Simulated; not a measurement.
# BeH₂+ (doublet): the correlation ladder at distance Be1–H2 = 1.275 Å, cc-pVQZ

How much of the correlation energy of BeH₂+ (doublet) does each wave-function method recover here?

Program: an electronic-structure code, Gaussian basis. Level of theory: cc-pVQZ, core rule «outside noble gas», up to 1 orbitals frozen. These are calculated values, not measurements.

To be run: UHF; CCSD(T) on ROHF; CCSD(T) on UHF; Full CI; Full CI in the symmetry of the determinant.

42 further runs of the same task are left out: 39 that didn't finish, 3 set aside as unsound or not needed. Runs told in other sessions of the task aren't counted.

### 1 What is computed

The geometry derives from a PBE0/def2-TZVP stationary point (not a proven minimum). One bond is set to the value named and the two fragments are kept rigid.

3 atoms, charge 1, spin multiplicity 2.

Atoms are counted from 1 here; the program's logs count them from 0.

Bond lengths: Be1–H2 1.275 Å, Be1–H3 1.411 Å. Angles: H2–Be1–H3 81.3°.

Geometry (Å):

| atom | x (Å) | y (Å) | z (Å) |
| --- | --- | --- | --- |
| Be1 | 0.0000 | -0.1863 | -0.0081 |
| H2 | 0.0000 | 0.7810 | -0.8388 |
| H3 | 0.0000 | 0.8844 | 0.9113 |

In the tables R marks a restricted open-shell determinant and U an unrestricted one; energies count from the table's Hartree-Fock row.

### 2 UHF

in.yaml

```yaml
crystal:
  periodic: [false, false, false]
  atoms:
    - {symbol: Be, position_ang: [0.000000, -0.186267, -0.008114]}
    - {symbol: H, position_ang: [0.000000, 0.781010, -0.838777]}
    - {symbol: H, position_ang: [0.000000, 0.884436, 0.911331]}
basis:
  gaussian: {orbitals: cc-pVQZ}
total_charge: 1
magnetization: {spin_polarized: true, initial_magnetization: 1}
hamiltonian: {xc: hf}
output: {orbitals: {seedname: orbitals}}
```

Launch:

```console
$ dft run in.yaml --threads 1 --pin off --events-out ev --progress --plain --max-ram 2393MiB
```

The program printed:

```text
Functional definition: HF
  name "HF"
  cite "Fock, Z. Phys. 61, 126 (1930) doi:10.1007/BF01340294"
  parent pbe
  exchange = exact_x
  correlation = 0
318 factors; their error is unknown
mean field evaluation 1: about -417.5723 eV, gradient 7.6e0 eV
mean field evaluation 2: about -418.0980 eV, gradient 2.4e0 eV
mean field evaluation 4: about -418.1837 eV, gradient 1.4e-1 eV
mean field evaluation 8: about -418.1817 eV, gradient 2.3e-3 eV
mean field -418.18167678 eV, -15.3678931679 hartree, gradient 3.3e-5 eV, S^2 0.770570; 0 other end points of the search recorded, 0 dependent functions left out
reference -418.18167678 eV, -15.3678931679 hartree; 3, 2 occupied and 112, 113 virtual orbitals, 318 factors
Total energy: -418.18167678 eV, -15.3678931679 hartree
```

Wall time 0.33 s (1 thread of Arm Neoverse V1, shared host).

From the report: ⟨S²⟩ of the determinant 0.771 (pure doublet: 0.75).

### 3 CCSD(T) on ROHF

in.yaml: that of step 2 with these lines changed.

```diff
@@ -9,4 +9,4 @@
 total_charge: 1
-magnetization: {spin_polarized: true, initial_magnetization: 1}
-hamiltonian: {xc: hf}
-output: {orbitals: {seedname: orbitals}}
+magnetization: {spin_polarized: false, initial_magnetization: 1}
+correlation: {method: ccsd_t, electrons: outside_noble_gas}
+output: {forces: true}
```

Same command.

The program printed, shortened:

```text
Functional definition: HF
  name "HF"
  cite "Fock, Z. Phys. 61, 126 (1930) doi:10.1007/BF01340294"
  parent pbe
[...]
673 factors; integrals over basis functions are off by at most 1.1e-3 eV
[...]
mean field -418.00743171 eV, -15.3614897798 hartree, gradient 1.6e-6 eV, S^2 0.750000; 0 other end points of the search recorded, 0 dependent functions left out
1 core orbitals not correlated: weight in the atoms' cores, before any rotation towards them, 1.000 or more for the frozen orbitals, at most 0.000 for the correlated occupied ones
reference -418.00743171 eV, -15.3614897798 hartree; 2, 1 occupied and 112, 113 virtual orbitals, 673 factors
second order -1.16407382 eV of doubles, -0.09624632 eV of singles
cycle   1  -1.45210211 eV  change   -1.9e-1 eV  update   4.0e-2
[...]
cycle  13  -1.57142162 eV  change    1.1e-6 eV  update   5.5e-7
perturbative correction -0.01928144 eV, -0.0007085800 hartree
[...]
Total energy: -419.59813478 eV, -15.4199470392 hartree
Atom 0 at     0.000000    -0.186267    -0.008114 Å, force    -0.000000    -1.445876     0.997676 eV/Å
Atom 1 at     0.000000     0.781010    -0.838777 Å, force     0.000000     1.308224    -1.045052 eV/Å
Atom 2 at     0.000000     0.884436     0.911331 Å, force     0.000000     0.137652     0.047376 eV/Å
Dipole moment:     0.000000    -0.573014     0.074721 e Å
```

Wall time 41 s (1 thread of Arm Neoverse V1, shared host); peak memory 1.6 GiB.

From the report: correlation -1.5907 eV; T1 0.039; largest double amplitude 0.04.

### 4 CCSD(T) on UHF

in.yaml: that of step 3 with these lines changed.

```diff
@@ -9,3 +9,3 @@
 total_charge: 1
-magnetization: {spin_polarized: false, initial_magnetization: 1}
+magnetization: {spin_polarized: true, initial_magnetization: 1}
 correlation: {method: ccsd_t, electrons: outside_noble_gas}
```

Same command.

The program printed, shortened:

```text
Functional definition: HF
  name "HF"
  cite "Fock, Z. Phys. 61, 126 (1930) doi:10.1007/BF01340294"
  parent pbe
[...]
673 factors; integrals over basis functions are off by at most 1.1e-3 eV
[...]
mean field -418.18168124 eV, -15.3678933317 hartree, gradient 3.5e-6 eV, S^2 0.770570; 0 other end points of the search recorded, 0 dependent functions left out
1 core orbitals not correlated: weight in the atoms' cores, before any rotation towards them, 1.000 or more for the frozen orbitals, at most 0.000 for the correlated occupied ones
reference -418.18168124 eV, -15.3678933317 hartree; 2, 1 occupied and 112, 113 virtual orbitals, 673 factors
second order -1.08615441 eV of doubles, -0.00000000 eV of singles
cycle   1  -1.27291802 eV  change   -1.9e-1 eV  update   3.9e-2
[...]
cycle  13  -1.40221079 eV  change    1.8e-6 eV  update   6.4e-7
perturbative correction -0.01503998 eV, -0.0005527092 hartree
[...]
Total energy: -419.59893201 eV, -15.4199763369 hartree
Atom 0 at     0.000000    -0.186267    -0.008114 Å, force    -0.000000    -1.444994     0.996951 eV/Å
Atom 1 at     0.000000     0.781010    -0.838777 Å, force    -0.000000     1.307253    -1.046156 eV/Å
Atom 2 at     0.000000     0.884436     0.911331 Å, force     0.000000     0.137741     0.049204 eV/Å
Dipole moment:     0.000000    -0.572898     0.074905 e Å
```

Wall time 38 s (1 thread of Arm Neoverse V1, shared host); peak memory 1.6 GiB.

From the report: ⟨S²⟩ of the determinant 0.771 (pure doublet: 0.75); correlation -1.4173 eV; T1 0.018; largest double amplitude 0.04.

### 5 Full CI

in.yaml: that of step 4 with these lines changed.

```diff
@@ -9,4 +9,3 @@
 total_charge: 1
-magnetization: {spin_polarized: true, initial_magnetization: 1}
-correlation: {method: ccsd_t, electrons: outside_noble_gas}
-output: {forces: true}
+magnetization: {spin_polarized: false, initial_magnetization: 1}
+correlation: {method: fci, electrons: outside_noble_gas}
```

Same command.

The program printed:

```text
Functional definition: HF
  name "HF"
  cite "Fock, Z. Phys. 61, 126 (1930) doi:10.1007/BF01340294"
  parent pbe
  exchange = exact_x
  correlation = 0
1384 factors; integrals over basis functions are off by at most 1.3e-7 eV
mean field evaluation 1: about -417.6195 eV, gradient 8.1e0 eV
mean field evaluation 2: about -417.6196 eV, gradient 8.1e0 eV
mean field evaluation 4: about -417.9956 eV, gradient 6.0e-1 eV
mean field evaluation 8: about -418.0074 eV, gradient 3.0e-2 eV
mean field -418.00743156 eV, -15.3614897743 hartree, gradient 1.6e-6 eV, S^2 0.750000; 0 other end points of the search recorded, 0 dependent functions left out
mean field evaluation 16: about -418.0946 eV, gradient 2.4e0 eV
1 core orbitals not correlated: weight in the atoms' cores, before any rotation towards them, 1.000 or more for the frozen orbitals, at most 0.000 for the correlated occupied ones
reference -418.00743156 eV, -15.3614897743 hartree; 2, 1 occupied and 112, 113 virtual orbitals, 1384 factors
Error: with vectors over 375994 determinants and the model space of their search the run needs 3.05 GiB of the host's memory, and 2.33 GiB are given
refused for memory
```

Wall time 7 s (1 thread of Arm Neoverse V1, shared host); peak memory 0.65 GiB.

The run was refused for memory; it gives no energy for the table.

### 6 Full CI in the symmetry of the determinant

in.yaml: that of step 5 with these lines changed.

```diff
@@ -7,3 +7,3 @@
 basis:
-  gaussian: {orbitals: cc-pVQZ}
+  gaussian: {orbitals: cc-pVQZ, occupation: {up: {"A'": 3}, down: {"A'": 2}}}
 total_charge: 1
```

Launched as before.

The program printed:

```text
Functional definition: HF
  name "HF"
  cite "Fock, Z. Phys. 61, 126 (1930) doi:10.1007/BF01340294"
  parent pbe
  exchange = exact_x
  correlation = 0
the irreps are read with x along [0.000, 1.000, 0.000], y along [0.000, 0.000, 1.000] and z along [1.000, 0.000, 0.000] of the geometry given
1384 factors; integrals over basis functions are off by at most 1.3e-7 eV
mean field evaluation 1: about -417.6195 eV, gradient 8.1e0 eV
mean field evaluation 2: about -418.0043 eV, gradient 4.4e-1 eV
mean field evaluation 4: about -418.0074 eV, gradient 8.2e-3 eV
mean field -418.00743156 eV, -15.3614897743 hartree, gradient 7.7e-6 eV, S^2 0.750000; 0 other end points of the search recorded, 0 dependent functions left out
mean field evaluation 8: about -417.5686 eV, gradient 7.6e0 eV
mean field evaluation 16: about -418.1817 eV, gradient 1.6e-4 eV
1 core orbitals not correlated: weight in the atoms' cores, before any rotation towards them, 1.000 or more for the frozen orbitals, at most 0.000 for the correlated occupied ones
reference -418.00743156 eV, -15.3614897743 hartree; 2, 1 occupied and 112, 113 virtual orbitals, 1384 factors
Error: with vectors over 375994 determinants and the model space of their search the run needs 3.04 GiB of the host's memory, and 2.33 GiB are given
refused for memory
```

Wall time 7 s (1 thread of Arm Neoverse V1, shared host); peak memory 0.65 GiB.

The run was refused for memory; it gives no energy for the table.

### 7 Misses and costs

No level here is safe as a reference; RCCSD(T) serves as a yardstick only. Rows without a time are mean-field rows or come out of runs for another level: lower rungs of the coupled-cluster runs, or the Hartree-Fock search. The times of RCCSD(T), UCCSD(T) include forces.

| method | energy from the lowest ROHF (meV) | from RCCSD(T) (meV) | time |
| --- | --- | --- | --- |
| ROHF | 0.0 | +1590.7 |  |
| UHF | -174.2 | +1416.5 |  |
| RMP2 | -1260.3 | +330.4 |  |
| UMP2 | -1260.4 | +330.3 |  |
| RCCSD | -1571.4 | +19.3 |  |
| UCCSD | -1576.5 | +14.2 |  |
| RCCSD(T) | -1590.7 | 0 | 41 s |
| UCCSD(T) | -1591.5 | -0.8 | 38 s |

### 8 What came out

| quantity | value |
| --- | --- |
| RCCSD(T) from the ROHF energy | -1.5907 eV |
| RMP2 from RCCSD(T) | +330.4 meV |
| UMP2 from RCCSD(T) | +330.3 meV |
| RCCSD from RCCSD(T) | +19.3 meV |
| UCCSD(T) from RCCSD(T) | -0.8 meV |
| T1 diagnostic | 0.039 |

**Reading.** UCCSD(T) lands -0.8 meV from the yardstick (0.1 % of the correlation energy).
